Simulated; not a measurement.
# LiAuS2: a trial structure relaxed, part 2 of 2

Aim: relax a trial structure of LiAuS2 and see where it ends.

DFT PBE, scalar-relativistic, plane waves, PAW. The steps go on from the part before.

## Step 5: Coarse relaxation, continued

The end of the coarse run is made exact in the group found at a tolerance of 0.06 Å and reduced to its primitive cell.

The input, input.yaml:

```yaml
crystal:
  lattice:
    - [3.7034308683, 0.0, 0.0]
    - [0.0, 3.7034308683, 0.0]
    - [0.0, 0.0, 4.9763183817]
  atoms:
    - { symbol: Li, position: [0.0, 0.0, 0.0] }
    - { symbol: S, position: [0.5, 0.5, 0.0] }
    - { symbol: S, position: [0.0, 0.0, 0.5] }
    - { symbol: Au, position: [0.5, 0.5, 0.5] }
basis:
  ecutwfc: 420
kpoints:
  mp_grid: { grid: [6, 6, 4] }
hamiltonian:
  xc: pbe
scf:
  occupations: { method: gaussian, width: 0.1 }
  lower_state_search: "off"
output:
  forces: true
  stress: true
  eigenvalues: true
relax:
  adjacent_minimum: "off"
  f_tol: 0.04
  max_steps: 70
  cell: { stress_tol: 0.4 }
```

Launch:

```bash
$ dft run input.yaml --threads 1 --pin off --max-ram 2048MiB --backend cpu --events-out ev --progress --plain --runs-dir out
```

Standard output (excerpt; [...] marks lines left out):

```text
[...]
relax step   4: F+E_penalty+E_count = -15159.50085236 eV  Δ(F+E_penalty+E_count) = +8.094e-5 eV  max|allowed force component| = 3.789e-29 eV/Å  Δτ_max = 0.0000 Å  P = +0.049 GPa  Ω = 67.493 Å³  stress off target by 9.32e-2 GPa  SCF on the basis re-selected at this cell (its energy is not [...]
SCF converged after 5 iterations
Free energy (F): -15159.500852 eV
[...]
E sigma→0 (E₀):  -15159.496613 eV
[...]
  cell:  # Å, volume = 67.4926 Å³
    - [3.669837211341601, -8.726548723576526e-35, 0.0]
    - [-8.726548723576526e-35, 3.669837211341601, 0.0]
    - [0.0, 0.0, 5.011439151240726]
  atoms:
    - { symbol: Li, position: [3.6247863032347245e-36, 4.6341401074629574e-37, 0.0] }
    - { symbol: S, position: [0.5, 0.5, 0.0] }
    - { symbol: S, position: [3.853319240041117e-36, 1.3331087980372891e-37, 0.4999999999999999] }
    - { symbol: Au, position: [0.5, 0.5, 0.4999999999999999] }
```

Wall time 19 s (1 thread of Arm Neoverse N1, shared host); peak memory 0.39 GiB.

## Step 6: Spin check on a coarse mesh

The input, input.yaml:

```yaml
crystal:
  lattice:
    - [3.6698372113, 0.0, 0.0]
    - [0.0, 3.6698372113, 0.0]
    - [0.0, 0.0, 5.0114391512]
  atoms:
    - { symbol: Li, position: [0.0, 0.0, 0.0] }
    - { symbol: S, position: [0.5, 0.5, 0.0] }
    - { symbol: S, position: [0.0, 0.0, 0.5] }
    - { symbol: Au, position: [0.5, 0.5, 0.5], spin: 1.0 }
basis:
  ecutwfc: 420
kpoints:
  mp_grid: { grid: [6, 6, 4] }
hamiltonian:
  xc: pbe
scf:
  occupations: { method: gaussian, width: 0.1 }
  lower_state_search: "off"
output:
  forces: true
  stress: true
  eigenvalues: true
  populations: true
magnetization:
  spin_polarized: true
```

Launch:

```bash
$ dft run input.yaml --threads 1 --pin off --max-ram 2048MiB --backend cpu --events-out ev --progress --plain --runs-dir out
```

Standard output (excerpt; [...] marks lines left out):

```text
[...]
SCF converged after 16 iterations
Magnetization: 0.0000 μB (17.0000 up, 17.0000 down)
Absolute magnetization: 0.0000 μB (∫|ρ↑−ρ↓|, with the PAW one-centre terms)
Spin contamination: 0.0000 ħ² per cell (⟨S²⟩ above its minimum at these occupations)
[...]
        0.000000       0.026597       0.000000
        0.000000       0.000000       0.093168
  P = ⅓ Tr σ = 0.0488 GPa (0.488 kbar)
--- Band table (eV; the first three rows and the last of 60) ---
[... band rows left out ...]
[...]
--- Löwdin populations: 4 sites ---
  site symbol       q [e]    m [muB]
     0     Li      2.4011    -0.0000
     1      S      6.6336     0.0000
     2      S      6.5191     0.0000
     3     Au     18.2170     0.0000
  spilling = 0.006740 (of n_electrons = 34.000000)
```

Run time: 18 s. Hardware: 1 thread of Arm Neoverse N1, shared host; peak memory 0.4 GiB.

Site by site:

| atom | Löwdin electrons |
| --- | --- |
| Li1 | 2.40 |
| S2 | 6.63 |
| S3 | 6.52 |
| Au4 | 18.22 |

The Löwdin counts miss 0.23 of the 34 electrons, which the atomic orbitals do not span, so they are no charges.

The same cell is solved with trial moments on Au. The largest site moment that stays is 0.00 μB and the cell's total 0.00 μB. The workflow keeps spin only above 0.25 μB on a site, so the next run goes without spin.

## Step 7: Full relaxation

The end of the coarse run is made exact in the group found at a tolerance of 0.06 Å and reduced to its primitive cell.

The input, input.yaml:

```yaml
crystal:
  lattice:
    - [3.6698372113, 0.0, 0.0]
    - [0.0, 3.6698372113, 0.0]
    - [0.0, 0.0, 5.0114391512]
  atoms:
    - { symbol: Li, position: [0.0, 0.0, 0.0] }
    - { symbol: S, position: [0.5, 0.5, 0.0] }
    - { symbol: S, position: [0.0, 0.0, 0.5] }
    - { symbol: Au, position: [0.5, 0.5, 0.5] }
basis:
  ecutwfc: 420
kpoints:
  mp_grid: { grid: [12, 12, 10] }
hamiltonian:
  xc: pbe
scf:
  occupations: { method: gaussian, width: 0.1 }
output:
  forces: true
  stress: true
  eigenvalues: true
relax:
  adjacent_minimum: "off"
  f_tol: 0.01
  max_steps: 80
  cell: { stress_tol: 0.05 }
```

Launch:

```bash
$ dft run input.yaml --threads 1 --pin off --max-ram 2048MiB --backend cpu --events-out ev --progress --plain --runs-dir out
```

Standard output (excerpt; [...] marks lines left out):

```text
Warning: RAYON_NUM_THREADS=1 ignored (pool sized by the plan → 1); use --threads N
[...]
Pseudopotentials: kind: paw
Pseudopotential: Li, paw, valence charge 3, recommended cutoff 420 eV (normal), Li.paw
Pseudopotential: S, paw, valence charge 6, recommended cutoff 420 eV (normal), S.paw
Pseudopotential: Au, paw, valence charge 19, recommended cutoff 420 eV (normal), Au.paw
Functional definition: PBE
[...]
Crystal: 4 atoms, lattice volume = 67.493 Å³
[...]
  F+E_penalty+E_count = -15159.45279431 eV   max|allowed force component| = 9.269e-30 eV/Å   (the final SCF, on the basis selected at the relaxed cell)
  cell:  # Å, volume = 67.7992 Å³
    - [3.6624926664423305, -1.7359422173047137e-34, 0.0]
    - [0.0, 3.6624926664423305, 0.0]
    - [0.0, 0.0, 5.054418375434799]
  atoms:
    - { symbol: Li, position: [-3.069994122347288e-37, -3.062987288680372e-37, 0.0] }
    - { symbol: S, position: [0.5, 0.5, 0.0] }
    - { symbol: S, position: [2.972599134377157e-36, -3.062987288680372e-37, 0.5] }
    - { symbol: Au, position: [0.5, 0.5, 0.5] }
```

Run time: 94 s. Hardware: 1 thread of Arm Neoverse N1, shared host; peak memory 0.52 GiB.

Step by step:

| step | energy from step 1 (eV/cell) | largest force component (eV/Å) | pressure (GPa) | volume (Å³) |
| --- | --- | --- | --- | --- |
| 1 | 0.0000 | 0.0000 | 0.45 | 67.49 |
| 2 | -0.0018 | 0.0000 | 0.01 | 67.83 |
| 3 | -0.0024 | 0.0000 | 0.02 | 67.80 |
| 4 | -0.0024 | 0.0000 | 0.02 | 67.80 |

Step 1 is the start. Step 4 repeats the geometry before it on a plane-wave basis chosen anew for that cell, so its energy need not be comparable with the rows above.

|  | before | after | change |
| --- | --- | --- | --- |
| a (Å) | 3.670 | 3.662 | -0.2 % |
| b (Å) | 3.670 | 3.662 | -0.2 % |
| c (Å) | 5.011 | 5.054 | +0.9 % |
| volume (Å³/atom) | 16.87 | 16.95 | +0.5 % |
| shortest distance (Å) | 2.506 | 2.527 | +0.9 % |
| space group (0.01 Å) | P4/mmm | P4/mmm | same |

Forces and stress were held to the start's 16 operations: a distortion of lower symmetry was not tested.

## Step 8: Changing settings: xc_grid 4, mp_grid.grid [10, 10, 8], accuracy medium

Changes to input.yaml since step 7:

```diff
@@ -12,4 +12,5 @@
   ecutwfc: 420
+  xc_grid: 4
 kpoints:
-  mp_grid: { grid: [12, 12, 10] }
+  mp_grid: { grid: [10, 10, 8] }
 hamiltonian:
@@ -20,4 +21,4 @@
   forces: true
+  eigenvalues: true
   stress: true
-  eigenvalues: true
 relax:
@@ -27 +28,2 @@
   cell: { stress_tol: 0.05 }
+accuracy: medium
```

Launch:

```bash
$ dft run input.yaml --threads 1 --pin off --max-ram 2048MiB --backend cpu --events-out ev --progress --plain --runs-dir out
```

Standard output (excerpt; [...] marks lines left out):

```text
Warning: RAYON_NUM_THREADS=1 ignored (pool sized by the plan → 1); use --threads N
[...]
Pseudopotentials: kind: paw
Pseudopotential: Li, paw, valence charge 3, recommended cutoff 420 eV (normal), Li.paw
Pseudopotential: S, paw, valence charge 6, recommended cutoff 420 eV (normal), S.paw
Pseudopotential: Au, paw, valence charge 19, recommended cutoff 420 eV (normal), Au.paw
Functional definition: PBE
[...]
Crystal: 4 atoms, lattice volume = 67.493 Å³
[...]
  cell:  # Å, volume = 67.8071 Å³
    - [3.661180600790331, -3.254891657446338e-35, 0.0]
    - [5.42481942907723e-35, 3.661180600790331, 0.0]
    - [0.0, 0.0, 5.058628534968196]
  atoms:
    - { symbol: Li, position: [-5.855791071164467e-35, -1.9856165440553856e-35, 0.0] }
    - { symbol: S, position: [0.5, 0.5, 0.0] }
    - { symbol: S, position: [-1.6375490787226248e-34, 3.2790379999185325e-35, 0.5] }
    - { symbol: Au, position: [0.5, 0.5, 0.5] }
```

Wall time 76 s (1 thread of Arm Neoverse N1, shared host); peak memory 0.52 GiB.

| run | ending | energy change | pressure (GPa) | gap (eV) | force (eV/Å) | cycles | time |
| --- | --- | --- | --- | --- | --- | --- | --- |
| step 7 | converged | 0 | 0.0 | 0.00 | 0.00 | - | 94 s |
| variant | converged | -1.8 meV/atom | 0.0 | 0.00 | 0.00 | - | 76 s |

Changing the numerical grids, k-point mesh and accuracy level moves the energy by -1.8 meV/atom.

## Step 9: Summary of results

What follows sums up all 2 parts. Changes of volume or cell count from the first structure of part 1.

| quantity | value |
| --- | --- |
| symmetry at the end (tolerance 0.05 Å) | space group P4/mmm (No. 123) |
| conventional cell | a = 3.662 Å, b = 3.662 Å, c = 5.054 Å, α = 90.00°, β = 90.00°, γ = 90.00° |
| volume | 16.95 Å³/atom |
| energy over the elements | -0.33 eV/atom |
| gap on the mesh | none (metal) |

**Reading.** The space group P4/mmm (No. 123) is kept, and the volume per atom shrinks by 11.6 % from the first guess. It lies below the elements, which doesn't yet make it stable: competing phases were not computed in this session. No finished test with a distortion of lower symmetry is shown, so the end may be a saddle point. Spin-orbit coupling is left out for Au. Other magnetic orders were not searched.
